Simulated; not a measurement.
Wanted: the native input for a run.

| Property | Result |
| --- | --- |
| Task | single point |
| Functional | PBE |
| Potentials or basis | built-in PAW |
| Cutoff | 420 eV (not typed: the program's choice for these potentials) |
| k mesh | 11 × 11 × 7 |
| Occupations | fermi-dirac, width 0.05 eV |
| Spin | collinear spin, ferromagnetic start |
| Starting moments | [2.5, 3.5] μB |

CoMo:

```xyz
2
Lattice="2.6949 0.0000 0.0000 -1.3475 2.3339 0.0000 0.0000 0.0000 4.1836" Properties=species:S:1:pos:R:3 pbc="T T T"
Mo    0.0000    1.5559    0.0000
Co    1.3475    0.7780    2.0918
```

The cell comes from a database or a generator and needn't be the stable form of this composition.

The input as run:

input.yaml

```yaml
crystal:
  lattice:
    - [2.6949279053, 0.0, 0.0]
    - [-1.3474639526, 2.3338760273, 0.0]
    - [0.0, 0.0, 4.183618]
  atoms:
    - { symbol: Mo, position: [0.3333333333, 0.6666666667, 0.0], spin: 2.5 }
    - { symbol: Co, position: [0.6666666667, 0.3333333333, 0.5], spin: 3.5 }
hamiltonian:
  xc: pbe
  pseudopotentials: { kind: paw }
magnetization:
  spin_polarized: true
kpoints:
  mp_grid: { grid: [11, 11, 7] }
scf:
  occupations: { method: fermi_dirac, width: 0.05 }
output:
  forces: true
  stress: true
  eigenvalues: true
```

Potentials or basis: built-in PAW.

Command:

```bash
$ dft run input.yaml --threads 2 --pin off --max-ram 5120MiB --backend cpu --events-out ev --progress --plain --runs-dir out
```

It gave:

```yaml
Pressure: 2.0 GPa
Band_gap_on_the_k_mesh: none (metal or under the smearing width)
Net_moment: 0.55 μB per cell
Absolute_moment: 0.72 μB per cell
Site_moments: Mo -0.04; Co +0.63 μB
```

Caveat: the starting moments weren't kept.

It took 5.3 s on 2 threads of Arm Neoverse V2 (shared host), peak memory 0.37 GiB.
